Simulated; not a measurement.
# LaCO: densities and their differences

Aim: see in LaCO how the density differs from that of free atoms, which states sit where, how the density follows a moved atom, where a hole goes, how charge passes between sublattices and how compression changes the bonding charge. The geometry is as listed and is not relaxed.

Method: DFT PBEsol, scalar-relativistic, plane waves, PAW.

## Step 1: The structure to begin with

Symmetry: C2/m, No. 12, monoclinic system. The conventional cell has a = 7.091 Å, b = 4.011 Å, c = 7.367 Å, α = 90.00°, β = 95.30°, γ = 90.00°. La (site symmetry m) has 4 O at 2.41 to 2.43 Å as nearest neighbours. C (site symmetry m) is surrounded by 1 C at 1.26 Å. O (site symmetry m) is surrounded by 4 La at 2.41 to 2.43 Å.

Structure file:

```
La C O
1.0
     0.00000   -4.01115    0.00000
    -3.54557    2.00557    0.00000
     0.68026    0.00000   -7.33580
La C O
2 2 2
Direct
  0.68357 0.36713 0.70754
  0.31643 0.63287 0.29246
  0.96075 0.92150 0.07332
  0.03925 0.07850 0.92668
  0.34735 0.69470 0.62070
  0.65265 0.30530 0.37930
```

The structure comes from the Materials Project (structure only).

## Step 2: Ground state at the listed geometry

Input file input.yaml:

```yaml
crystal:
  lattice:
    - [0.0, -4.011148, 0.0]
    - [-3.545571, 2.005574, 0.0]
    - [0.680257, 0.0, -7.3358]
  atoms:
    - { symbol: La, position: [0.683567, 0.367134, 0.707545] }
    - { symbol: La, position: [0.316433, 0.632866, 0.292455] }
    - { symbol: C, position: [0.960752, 0.921504, 0.073317] }
    - { symbol: C, position: [0.039248, 0.078496, 0.926683] }
    - { symbol: O, position: [0.347352, 0.694704, 0.620698] }
    - { symbol: O, position: [0.652648, 0.305296, 0.379302] }
basis:
  ecutwfc: 420
  fft_grid_basis: typed
kpoints:
  mp_grid: { grid: [8, 8, 4] }
hamiltonian:
  xc: pbesol
  pseudopotentials: { kind: paw }
scf:
  occupations: { method: gaussian, width: 0.05 }
output:
  forces: true
  stress: true
  eigenvalues: true
  bader: true
  write_density: true
  volumetric_format: npy
  elf: true
```

On the command line:

```
dft run input.yaml --threads 2 --pin off --max-ram 4096MiB --backend cpu --events-out ev --progress --plain --runs-dir out
```

Output, shortened:

```text
Warning: RAYON_NUM_THREADS=2 ignored (pool sized by the plan → 2); use --threads N
[...]
Pseudopotentials: kind: paw
Pseudopotential: La, paw, valence charge 11, recommended cutoff 420 eV (normal), La.paw
Pseudopotential: C, paw, valence charge 4, recommended cutoff 420 eV (normal), C.paw
Pseudopotential: O, paw, valence charge 6, recommended cutoff 420 eV (normal), O.paw
Functional definition: PBEsol
[...]
Crystal: 6 atoms, lattice volume = 104.328 Å³
Basis set: ecut = 420 eV, 2049 PW (Γ), exchange–correlation on 54×60×100 points (8 copies of the dense FFT grid, shifted against one another)
Bands: 27, of which v1, the nominal top of the filled ones, is band 21 counted from 1 (20 counted from 0)
Symmetry: 4 space group operations
Space group: C2/m (ITA 12), of the structure as read, at distance tolerance 4.7e-5 Å
k-points: 78 of 256
[...]
SCF iter   1: F=—  HF=-13943.835997 eV  |F-HF|=—  |Δ(HF+E_count)|=         —  Δρ=1.14e-2  dr2=1.20e-1  ethr=1.77e-3  ⟨swp⟩=6.1  Hψ=10266  notcnv=0
[...]
SCF iter   7: F=-13943.813494 eV  HF=-13943.813494 eV  |F-HF|=4.21e-8  |Δ(HF+E_count)|=   1.21e-6  Δρ=5.49e-6  dr2=3.80e-8  ethr=2.38e-10  ⟨swp⟩=14.1  Hψ=11829  notcnv=0
[...]
SCF converged after 7 iterations
Free energy (F): -13943.813494 eV
[...]
E sigma→0 (E₀):  -13943.813494 eV
Fermi energy:    8.884661 eV
[...]
--- Forces (eV/Å), atoms counted from 1 ---
  atom   1  La    -0.00178002    -0.00000000     0.18574872
  atom   2  La     0.00178002     0.00000000    -0.18574872
  atom   3  C     -0.04646637    -0.00000000    -0.01384242
  atom   4  C      0.04646637     0.00000000     0.01384242
  atom   5  O      0.00494951     0.00000000     0.03433751
  atom   6  O     -0.00494951    -0.00000000    -0.03433751
[...]
--- Stress (GPa, compression-positive) ---
       -3.729850       0.000000       0.009000
        0.000000      -3.512025       0.000000
        0.009002       0.000000      -3.682957
  P = ⅓ Tr σ = -3.6416 GPa (-36.416 kbar)
--- Band table (eV; the first three rows and the last of 78) ---
  k-point 0: bands = ["-22.6481", "-22.5122", "-9.3800", "-8.2823", "-6.2179", "-6.1389", "-6.0685", "-6.0446", "-5.9803", "-5.8267", "-3.9775", "3.9465", "5.0236", "5.0574", "5.2132", "5.2198", "5.2232", "6.5242", "6.5495", "6.8796", "7.0254", "10.3974", "11.4841", "11.7606", "12.0916", [...]
--- Bader charges: 6 sites ---
  site symbol  charge [e]  shift [e]
     0     La      2.0132     0.0002
     1     La      2.0132     0.0002
     2      C     -0.7072     0.0000
     3      C     -0.7072     0.0000
     4      O     -1.3060     0.0002
     5      O     -1.3060     0.0002
  estimated error of the sums over rays = 3.6e-4 e
```

It took 57 s on 2 threads of Arm Neoverse N1, shared host; peak memory 0.49 GiB.

## Step 3: The fields of the base run

Axes a, b and c in the maps are those of this run's conventional cell (a, b, c = 7.091, 4.011, 7.367 Å).

Density in a lattice plane of the grid's cell (edges 7.09 and 7.37 Å, at 0.000 of the third edge), which holds La and C and O.

Ten even steps from '0' (0.01 e/Å³) to '9' (6.84 e/Å³):
```
322100000000000000000012
222100000000000000000001
111000000000000000000000
000000000000000122210000
000000000000001222210000
000000012210012222220000
000000159841001222210000
000000169831001111100000
000000123310000000000000
000000000000000000000000
000000000000001332100000
000000111110013896100000
000001222210014895100000
000002222221001221000000
000001222210000000000000
000001222100000000000000
100000000000000000000011
210000000000000000000122
321000000000000000000122
331000000000000000000013
```
Columns run along the first of these edges and rows up along the second, over one cell in 24 and 20 even steps from the bottom left corner. Atoms in the plane (fractional): La at (0.32, 0.29), La at (0.68, 0.71), C at (0.04, 0.93), C at (0.96, 0.07), O at (0.65, 0.38), O at (0.35, 0.62).

ELF in the same plane.

Ten even steps from ' ' (0.00) to '@' (0.96):
```
++..--##%%##--                        ..==##%%%%
::--##@@@@##--                ....::..  ..==##**
%%@@@@@@%%==..              --##%%%%##==..::**%%
@@@@@@%%==..  ..::--..    --%%%%%%%%%%%%==..--##
####**::    ::++####++::..**%%**::::**%%##::..--
....      --**%%%%%%%%++..**%%--    ++@@##::    
        ::**%%%%++**%%**::++%%##==++%%@@**..    
      ..--##%%##==++%%##::::**%%%%%%%%**::      
      ..--**##%%%%%%%%++..  ..::----..          
        ..::--==++==--..  ..--==++==--::..      
            ..----::..  ..++%%%%%%%%##**--..    
        ::**%%%%%%%%**::::##%%++==##%%##--..    
      ..**@@%%++==##%%++::**%%**++%%%%**::      
..    ::##@@++    --%%**..++%%%%%%%%**--      ..
##--..::##%%**::::**%%**..::++####++::    ::**##
@@##--..==%%%%%%%%%%%%--    ..--::..  ..==%%@@@@
%%%%**::..==##%%%%##--              ..==%%@@@@@@
::**##==..  ..::....                --##@@@@##--
++%%%%##==..                        --##%%##--..
@@%%####**==..                      ..==**####%%
```
Columns run along the first of these edges and rows up along the second, over one cell in 24 and 20 even steps from the bottom left corner. Atoms in the plane (fractional): La at (0.32, 0.29), La at (0.68, 0.71), C at (0.04, 0.93), C at (0.96, 0.07), O at (0.65, 0.38), O at (0.35, 0.62).

Both are smooth fields of the valence electrons: close to the nuclei they are not physical.

Maxima of ELF outside the ion cores: 0.96 beside C, off the lines to its neighbours, 0.7 Å from C; 0.91 on the C–C line, 0.6 Å from C; 0.83 in the shell around O, 0.6 Å from O.

The reference for the deformation density is the superposition of neutral spherical atoms (taken from a run stopped after its first cycle, not shown).

Deformation density: the crystal less neutral atoms. These are valence pseudo-densities (PAW): inside the atomic spheres they are not the true ones.

Deformation density in a lattice plane of the grid's cell (edges 4.07 and 7.37 Å, at 0.316 of the third edge), which holds La and O.

Ten even steps from '0' (-91.66 × 10⁻³ e/Å³) to '9' (162.23 × 10⁻³ e/Å³):
```
33333332222222
23344432222222
23455432222222
23444322233322
22332223455443
32222235788764
32222357976885
32112357844875
22112246899853
22222234677532
23332222344322
33333222222222
33333333212333
33333332001232
22222233112322
22222234444422
22222223333222
23333222222222
33333322222222
33333322222223
```
Columns run along the first of these edges and rows up along the second, over one cell in 14 and 20 even steps from the bottom left corner. Atoms in the plane (fractional): La at (0.63, 0.29), O at (0.69, 0.62).

*Where does charge go when the atoms form this crystal?*

C–C (1.26 Å): Δρ is +0.94 e/Å³ at the midpoint, where it peaks: charge gathers in the bond, as in covalent bonding.
La–O (2.41 Å): Δρ is +0.04 e/Å³ at the midpoint.
C–La (2.83 Å): Δρ is +0.02 e/Å³ at the midpoint, so little bond charge builds up halfway.
In all about 0.29 e an atom is rearranged against the free atoms.
Bader charges: La +2.01, C −0.71 and O −1.31 e.

## Step 4: Energy-resolved densities and projections

The windows are set from the levels of the base run, in eV from its Fermi level.

input.yaml: that of step 2 with these lines changed.

```diff
@@ -22,9 +22,27 @@
   occupations: { method: gaussian, width: 0.05 }
+  n_extra_bands: 6
 output:
   forces: true
-  stress: true
+  stress: false
   eigenvalues: true
-  bader: true
-  write_density: true
+  bader: false
+  write_density: false
   volumetric_format: npy
-  elf: true
+  band_densities:
+    - { e_range: [-2.07, -1.46] }
+    - { e_range: [1.46, 2.07] }
+    - { e_range: [-4.44, -1.44] }
+    - { e_range: [-5.23, -4.71] }
+    - { e_range: [-13.08, -12.69] }
+    - { e_range: [-15.78, -13.45] }
+  dos:
+    e_range: [-30, 8]
+    de: 0.02
+    method: { smearing: { sigma: 0.03, scheme: gaussian } }
+    projected: { site_lists: { C: [C], La: [La], O: [O] } }
+checkpoint:
+  read: start.run
+  write: ck
+  compress: false
+  write_wavefunctions: false
+  write_every: 100000
```

On the command line:

```
dft run input.yaml --threads 2 --pin off --max-ram 4096MiB --backend cpu --events-out ev --progress --plain --runs-dir out
```

Output, shortened:

```text
Warning: RAYON_NUM_THREADS=2 ignored (pool sized by the plan → 2); use --threads N
La: projections on atomic orbitals take those of the free atom [Kr 4d10] 4f0 5s2 5p6 5d1 6s2, of charge +0.00 (hamiltonian.pseudopotentials.projection_atoms); the dataset's partial waves leave at most 1.9e-5 of an orbital's norm unspanned inside its sphere
scf.n_extra_bands = 6 over 21 filled bands (N_el = 42.0): the run solves 27 bands
[...]
[... 5 set-up lines as earlier in the session ...]
[...]
Crystal: 6 atoms, lattice volume = 104.328 Å³
[...]
  atom   1  La    -0.00178263    -0.00000000     0.18575489
  atom   2  La     0.00178263     0.00000000    -0.18575489
  atom   3  C     -0.04640413    -0.00000000    -0.01393060
  atom   4  C      0.04640413     0.00000000     0.01393060
  atom   5  O      0.00494865     0.00000000     0.03433234
  atom   6  O     -0.00494865    -0.00000000    -0.03433234
[...]
--- Band table (eV; the first three rows and the last of 78) ---
[... band rows left out ...]
[...]
--- Band densities, each state counted as filled ---
  window                                       electrons  max residual (eV)  cut levels
  e_range: [-2.07, -1.46]                       2.906250             2.4e-6           0
  e_range: [1.46, 2.07]                         1.281250             3.9e-4           0
  e_range: [-4.44, -1.44]                      18.000000             2.4e-6           0
  e_range: [-5.23, -4.71]                       2.000000             2.2e-6           0
  e_range: [-13.08, -12.69]                     2.000000             1.9e-6           0
  e_range: [-15.78, -13.45]                    12.000000             1.4e-6           0
```

Run time: 14 s. Hardware: 2 threads of Arm Neoverse N1, shared host; peak memory 0.48 GiB.

```csv
window (eV from the valence-band maximum),what it holds,electrons a cell,main Löwdin character
−14.3 to −12.0 eV,a separate group of bands,12.00,La 5p (85 %)
−11.61 to −11.22 eV,a separate group of bands,2.00,"C 2s (50 %), C 2p (20 %) and La 5p (20 %)"
−3.8 to −3.2 eV,a separate group of bands,2.00,"C 2s (35 %), C 2p (30 %) and La 5d (15 %)"
−3.0 to 0.0 eV,the whole upper valence band,18.00,"O 2p (50 %), C 2p (25 %) and La 5d (10 %)"
−0.6 to 0.0 eV,the top of the valence band,2.91,C 2p (45 %) and O 2p (35 %)
+2.9 to +3.5 eV,the bottom of the conduction band,1.28,"La 5d (40 %), La 4f (25 %) and C 2p (25 %)"
```

Density of the top of the valence band, scaled to one electron a cell, in a lattice plane of the grid's cell (edges 4.07 and 7.37 Å, at 0.316 of the third edge), which holds La and O.

Ten even steps from '0' (0.16 × 10⁻³ per Å³) to '9' (160.29 × 10⁻³ per Å³):
```
00000000000000
00011000000000
00011000000000
00000000000000
00000000000000
00000000123100
00000001499510
00000001599510
00000000243100
00000000000000
00000000000000
00000000000000
00000000000000
00000000000000
00000000000000
00000000000000
00000000000000
00000000000000
00000000000000
00000000000000
```
Columns run along the first of these edges and rows up along the second, over one cell in 14 and 20 even steps from the bottom left corner. Atoms in the plane (fractional): La at (0.63, 0.29), O at (0.69, 0.62).

Projected on a minimal set of atomic orbitals (Löwdin), they are C 2p (45 %) and O 2p (35 %). In space (atomic cells sized by Bader volumes) the density divides as C about 55 %, O about 35 % and La about 10 %. 

## Step 5: Moving O6 by 0.15 Å

The shift is (0.129, -0.025, -0.073) Å; all periodic copies of the atom move with it.

input.yaml: that of step 2 with these lines changed.

```diff
@@ -11,3 +11,3 @@
     - { symbol: O, position: [0.347352, 0.694704, 0.620698] }
-    - { symbol: O, position: [0.652648, 0.305296, 0.379302] }
+    - { symbol: O, position: [0.6415910601, 0.270947558, 0.3892874465] }
 basis:
@@ -29,2 +29 @@
   volumetric_format: npy
-  elf: true
```

On the command line:

```
dft run input.yaml --threads 2 --pin off --max-ram 4096MiB --backend cpu --events-out ev --progress --plain --runs-dir out
```

Output, shortened:

```text
Warning: RAYON_NUM_THREADS=2 ignored (pool sized by the plan → 2); use --threads N
[...]
[... 5 set-up lines as earlier in the session ...]
[...]
Crystal: 6 atoms, lattice volume = 104.328 Å³
Basis set: ecut = 420 eV, 2049 PW (Γ), exchange–correlation on 54×60×100 points (8 copies of the dense FFT grid, shifted against one another)
Bands: 27, of which v1, the nominal top of the filled ones, is band 21 counted from 1 (20 counted from 0)
Symmetry: 1 space group operations
Space group: P1 (ITA 1), of the structure as read, at distance tolerance 4.7e-5 Å
k-points: 132 of 256 (time reversal used)
[...]
Fermi energy:    8.873335 eV
[...]
--- Forces (eV/Å), atoms counted from 1 ---
  atom   1  La     0.11664076    -0.02175751     0.02402111
  atom   2  La     0.34807262    -0.03183758    -0.44363148
  atom   3  C      0.05045053    -0.02141264    -0.09767773
  atom   4  C      0.05363116     0.00283443    -0.07675079
  atom   5  O      0.19953032    -0.02079040     0.02684052
  atom   6  O     -0.76832332     0.09296440     0.56718639
[...]
--- Stress (GPa, compression-positive) ---
       -2.622291       0.100928      -0.143893
        0.100928      -3.793500       0.020911
       -0.143893       0.020911      -3.169506
  P = ⅓ Tr σ = -3.1951 GPa (-31.951 kbar)
--- Band table (eV; the first three rows and the last of 132) ---
[... band rows left out ...]
[...]
--- Bader charges: 6 sites ---
  site symbol  charge [e]  shift [e]
     0     La      2.0118     0.0003
     1     La      2.0104     0.0002
     2      C     -0.7290     0.0007
     3      C     -0.6883     0.0007
     4      O     -1.3026     0.0002
     5      O     -1.3023     0.0002
  estimated error of the sums over rays = 4.2e-4 e
```

Run time: 84 s. Hardware: 2 threads of Arm Neoverse N1, shared host; peak memory 0.55 GiB.

Change of the density less the rigid motion of the neutral atom's own density.

About 0.14 e is rearranged in the cell. The largest gain outside the cores, 0.05 e/Å³, lies 0.8 Å from an O nucleus, and the largest loss, 0.04 e/Å³, 0.9 Å from an O nucleus.

The force on it changes by 0.96 eV/Å along the move, against it: a stiffness of about 6.4 eV/Å² for this sublattice shift.

[end of part 1 of 2]
